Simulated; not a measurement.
# Cu3Pd: response to strain

Cu3Pd is deformed so: equal xx and yy strain of -2 %. What stress and forces result, by LAPW, PAW and all-electron datasets made for the crystal?

Computed with an electronic-structure code (DFT PBEsol, scalar-relativistic, unless a step's input says otherwise).

## (1) The structure to begin with

Symmetry: P4/mmm, No. 123, tetragonal system. The conventional cell has a = 3.697 Å, b = 3.697 Å, c = 3.659 Å, α = 90.00°, β = 90.00°, γ = 90.00°. Cu (site symmetry mmm) has 8 Cu at 2.60 to 2.61 Å and 4 Pd at 2.60 Å in its first shell of neighbours. Cu (site symmetry 4/mmm) has 8 Cu at 2.60 Å and 4 Pd at 2.61 Å in its first shell of neighbours. Pd (site symmetry 4/mmm) is surrounded by 12 Cu at 2.60 to 2.61 Å.

As a file:

```cif
data_structure
_symmetry_space_group_name_H-M 'P4/mmm'
_symmetry_Int_Tables_number 123
_cell_length_a 3.6970
_cell_length_b 3.6970
_cell_length_c 3.6590
_cell_angle_alpha 90.000
_cell_angle_beta 90.000
_cell_angle_gamma 90.000
_cell_volume 50.01
loop_
_atom_site_label
_atom_site_type_symbol
_atom_site_symmetry_multiplicity
_atom_site_Wyckoff_symbol
_atom_site_fract_x
_atom_site_fract_y
_atom_site_fract_z
_atom_site_occupancy
Cu1 Cu 2 e 0.00000 0.50000 0.50000 1
Cu2 Cu 1 c 0.50000 0.50000 0.00000 1
Pd1 Pd 1 a 0.00000 0.00000 0.00000 1
```

The file gives the conventional cell by its symmetry; the runs use the cell typed in the input.

Atoms are numbered in the order of the input: Cu1, Cu2, Cu3, Pd4.

## (2) The deformed structure

Space group P4/mmm before, P4/mmm after.

## (3) Full-potential LAPW

File input.yaml:

```yaml
crystal:
  lattice:
    - [3.62306, 0.0, 0.0]
    - [0.0, 3.62306, 0.0]
    - [0.0, 0.0, 3.659]
  atoms:
    - { symbol: Cu, position: [0.0, 0.5, 0.5] }
    - { symbol: Cu, position: [0.5, 0.0, 0.5] }
    - { symbol: Cu, position: [0.5, 0.5, 0.0] }
    - { symbol: Pd, position: [0.0, 0.0, 0.0] }
kpoints:
  mp_grid: { grid: [11, 11, 11] }
  band_path:
    path:
      - [0.0, 0.0, 0.0]
      - [0.0, 0.5, 0.0]
      - [0.5, 0.5, 0.0]
      - [0.0, 0.0, 0.0]
      - [0.0, 0.0, 0.5]
      - [0.0, 0.5, 0.5]
      - [0.5, 0.5, 0.5]
      - [0.0, 0.0, 0.5]
      - [0.0, 0.5, 0.0]
    npoints: 5
scf:
  occupations: { method: fermi_dirac, width: 0.05 }
hamiltonian:
  xc: pbesol
  pseudopotentials: { kind: all_electron, lapw: { basis_error: 0.001 } }
output:
  forces: true
  stress: true
  eigenvalues: true
```

Command:

```bash
$ dft run input.yaml --threads 1 --pin off --max-ram 4096MiB --backend cpu --events-out ev --progress --plain --runs-dir out
```

The program printed, cut to the lines that bear on the results:

```text
LAPW: plane waves up to 8.917 Å⁻¹, error target 1.0e-3 eV per atom; small_component_spin mean_spin; Cu in spheres of 1.263 Å, 19 of its electrons in bands, Dirac shells []; Pd in spheres of 1.299 Å, 28 of its electrons in bands, Dirac shells []
[...]
Pseudopotentials: kind: all_electron
Pseudopotential: Cu, LAPW, valence charge 19, Koelling and Harmon's equation, gaussian nucleus
Pseudopotential: Pd, LAPW, valence charge 28, Koelling and Harmon's equation, gaussian nucleus
Functional definition: PBEsol
[...]
Crystal: 4 atoms, lattice volume = 48.030 Å³
Basis set: ecut = 302.9369197644556 eV, 587 PW (Γ), exchange–correlation at level 2
Bands: 51, of which v1, the nominal top of the filled ones, is band 43 counted from 1 (42 counted from 0)
Symmetry: 16 space group operations
Space group: P4/mmm (ITA 123), of the structure as read, at distance tolerance 3.6e-5 Å
k-points: 126 of 1331
[...]
SCF iter   1: F=—  HF=-272238.661930 eV  |F-HF|=—  |Δ(HF+E_count)|=         —  Δρ=7.07e-2  dr2=2.82e0  ethr=3.31e-3  ⟨swp⟩=2.0  Hψ=43724  notcnv=0
[...]
SCF iter  13: F=-272234.562867 eV  HF=-272234.562867 eV  |F-HF|=6.83e-8  |Δ(HF+E_count)|=   1.66e-7  Δρ=9.87e-6  dr2=5.49e-8  ethr=3.32e-10  ⟨swp⟩=2.0  Hψ=18417  notcnv=0
[...]
NSCF: frozen V_eff on 41 k-points
SCF converged after 13 iterations
Free energy (F): -272234.562867 eV
[...]
E sigma→0 (E₀):  -272234.556306 eV
Entropy (-TS):   -0.013122 eV (-3.281 meV/atom)
Fermi energy:    18.755338 eV
[...]
--- Forces (eV/Å), atoms counted from 1 ---
  atom   1  Cu     0.00000000     0.00000000     0.00000000
  atom   2  Cu    -0.00000000     0.00000000     0.00000000
  atom   3  Cu     0.00000000     0.00000000     0.00000000
  atom   4  Pd     0.00000000    -0.00000000     0.00000000
[...]
--- Stress (GPa, compression-positive) ---
        3.247127       0.000000       0.000000
        0.000000       3.247127       0.000000
        0.000000       0.000000       2.517774
  P = ⅓ Tr σ = 3.0040 GPa (30.040 kbar)
--- Band table (eV; the first three rows and the last of 126) ---
[...]
```

It took 83 s on 1 thread of Intel Xeon 6975P-C (Granite Rapids), shared host; peak memory 1.1 GiB.

In short: pressure 3.00 GPa; no gap.

## (4) Frozen-core PAW

File input.yaml:

```yaml
crystal:
  lattice:
    - [3.62306, 0.0, 0.0]
    - [0.0, 3.62306, 0.0]
    - [0.0, 0.0, 3.659]
  atoms:
    - { symbol: Cu, position: [0.0, 0.5, 0.5] }
    - { symbol: Cu, position: [0.5, 0.0, 0.5] }
    - { symbol: Cu, position: [0.5, 0.5, 0.0] }
    - { symbol: Pd, position: [0.0, 0.0, 0.0] }
kpoints:
  mp_grid: { grid: [11, 11, 11] }
scf:
  occupations: { method: fermi_dirac, width: 0.05 }
hamiltonian:
  xc: pbesol
  pseudopotentials: { kind: paw }
output:
  forces: true
  stress: true
  eigenvalues: true
  efg: { contact_densities: true }
```

Command:

```bash
$ dft run input.yaml --threads 1 --pin off --max-ram 4096MiB --backend cpu --events-out ev --progress --plain --runs-dir out
```

The program printed, cut to the lines that bear on the results:

```text
Pd: output.efg is read without spin–orbit coupling, which moves field gradients at and beside such atoms by some per cent and up to a factor of two; PAW files take it under magnetization.noncollinear and magnetization.spin_orbit
[...]
Pseudopotentials: kind: paw
Pseudopotential: Cu, paw, valence charge 19, recommended cutoff 420 eV (normal)
Pseudopotential: Pd, paw, valence charge 18, recommended cutoff 420 eV (normal)
Functional definition: PBEsol
[...]
Crystal: 4 atoms, lattice volume = 48.030 Å³
Basis set: ecut = 420 eV, 933 PW (Γ), exchange–correlation on 50×50×50 points (8 copies of the dense FFT grid, shifted against one another)
Bands: 45, of which v1, the nominal top of the filled ones, is band 38 counted from 1 (37 counted from 0)
Symmetry: 16 space group operations
Space group: P4/mmm (ITA 123), of the structure as read, at distance tolerance 3.6e-5 Å
k-points: 126 of 1331
[...]
--- Stress (GPa, compression-positive) ---
        3.259564       0.000000       0.000000
        0.000000       3.259564       0.000000
        0.000000       0.000000       2.530478
  P = ⅓ Tr σ = 3.0165 GPa (30.165 kbar)
--- PAW observables at the nuclei: V_zz in 10²¹ V/m², potentials from the cell's mean, atoms counted from 1 ---
  atom   1  Cu V_zz =    +2.654379   η = 0.0081   by run symmetry: allowed
            electrostatic potential = -3764.072486 V   contact ρ = 147256.067333 e/Å³
  atom   2  Cu V_zz =    +2.654379   η = 0.0081   by run symmetry: allowed
            electrostatic potential = -3764.072486 V   contact ρ = 147256.067333 e/Å³
  atom   3  Cu V_zz =    +2.734565   η = 0.0000   by run symmetry: allowed
            electrostatic potential = -3764.089703 V   contact ρ = 147256.207872 e/Å³
  atom   4  Pd V_zz =    +0.044940   η = 0.0000   by run symmetry: allowed
            electrostatic potential = -7252.780465 V   contact ρ = 864356.937065 e/Å³
--- Band table (eV; the first three rows and the last of 126) ---
[...]
```

Wall time 9 s (1 thread of Intel Xeon 6975P-C (Granite Rapids), shared host); peak memory 0.57 GiB.

Result: pressure 3.02 GPa; no gap; Vzz Cu1 2.65 (η = 0.01), Cu3 2.73 (η = 0.00), Pd4 0.04 (η = 0.00) (10²¹ V/m²).

## (5) All-electron PAW on datasets made for the crystal

input.yaml: that of step 4 with these lines changed.

```diff
@@ -16,3 +16,3 @@
   xc: pbesol
-  pseudopotentials: { kind: paw }
+  pseudopotentials: { kind: all_electron, datasets: crystal }
 output:
```

Command:

```bash
$ dft run input.yaml --threads 1 --pin off --max-ram 4096MiB --backend cpu --events-out ev --progress --plain --runs-dir out
```

The program printed, cut to the lines that bear on the results:

```text
[...]
Pd: output.efg is read without spin–orbit coupling, which moves field gradients at and beside such atoms by some per cent and up to a factor of two; PAW files take it under magnetization.noncollinear and magnetization.spin_orbit
[...]
Pseudopotentials: kind: all_electron
Pseudopotential: Cu, paw, valence charge 19, recommended cutoff 320 eV (normal), Koelling and Harmon's equation, gaussian nucleus
Pseudopotential: Pd, paw, valence charge 18, recommended cutoff 320 eV (normal), Koelling and Harmon's equation, gaussian nucleus
Functional definition: PBEsol
[...]
Crystal: 4 atoms, lattice volume = 48.030 Å³
Basis set: ecut = 320 eV, 619 PW (Γ), exchange–correlation on 48×48×48 points (8 copies of the dense FFT grid, shifted against one another)
Bands: 26, of which v1, the nominal top of the filled ones, is band 22 counted from 1 (21 counted from 0)
[...]
        0.000000       3.246223       0.000000
        0.000000       0.000000       2.516872
  P = ⅓ Tr σ = 3.0031 GPa (30.031 kbar)
  It holds what live shells' own plane waves past their cutoff add
--- PAW observables at the nuclei: V_zz in 10²¹ V/m², potentials from the cell's mean, atoms counted from 1 ---
  atom   1  Cu V_zz =    +2.705121   η = 0.0122   by run symmetry: allowed
            electrostatic potential = -3762.581226 V   contact ρ = 147326.431241 e/Å³
  atom   2  Cu V_zz =    +2.705121   η = 0.0122   by run symmetry: allowed
            electrostatic potential = -3762.581226 V   contact ρ = 147326.431241 e/Å³
  atom   3  Cu V_zz =    +2.777174   η = 0.0000   by run symmetry: allowed
            electrostatic potential = -3762.596780 V   contact ρ = 147326.571555 e/Å³
  atom   4  Pd V_zz =    +0.037373   η = 0.0000   by run symmetry: allowed
            electrostatic potential = -7250.952730 V   contact ρ = 864358.311874 e/Å³
--- Band table (eV; the first three rows and the last of 126) ---
[... band rows left out ...]
[...]
```

Wall time 31 s (1 thread of Intel Xeon 6975P-C (Granite Rapids), shared host); peak memory 1 GiB.

Read from it: pressure 3.00 GPa; no gap; Vzz Cu1 2.71 (η = 0.01), Cu3 2.78 (η = 0.00), Pd4 0.04 (η = 0.00) (10²¹ V/m²).

## (6) Side by side

Stress (GPa, compression positive):

| method | xx | yy | zz | yz | xz | xy |
| --- | --- | --- | --- | --- | --- | --- |
| LAPW | 3.25 | 3.25 | 2.52 | 0.00 | 0.00 | 0.00 |
| PAW | 3.26 | 3.26 | 2.53 | 0.00 | 0.00 | 0.00 |
| crystal datasets | 3.25 | 3.25 | 2.52 | 0.00 | 0.00 | 0.00 |

| method | pressure (GPa) | Vzz Cu1 (10²¹ V/m²) | Vzz Cu3 (10²¹ V/m²) | Vzz Pd4 (10²¹ V/m²) | SCF cycles, by the record's count |
| --- | --- | --- | --- | --- | --- |
| LAPW | 3.00 | – | – | – | 13 |
| PAW | 3.02 | 2.65 | 2.73 | 0.04 | 8 |
| crystal datasets | 3.00 | 2.71 | 2.78 | 0.04 | 12 |

## (7) What came out

| quantity | value |
| --- | --- |
| pressure | LAPW 3.00, PAW 3.02, crystal datasets 3.00 GPa |
| largest shear or deviatoric stress (LAPW) | 0.49 GPa |

**Reading.** The largest part of the stress beyond the pressure is 0.49 GPa in size, in the zz component; the atoms are carried along and not relaxed. No run of the undeformed cell stands beside it, so pressure and stress hold what the given cell had before the change, as far as its symmetry allows. PAW: stress within 0.02 GPa of LAPW. Crystal datasets: stress within 0.01 GPa of LAPW.
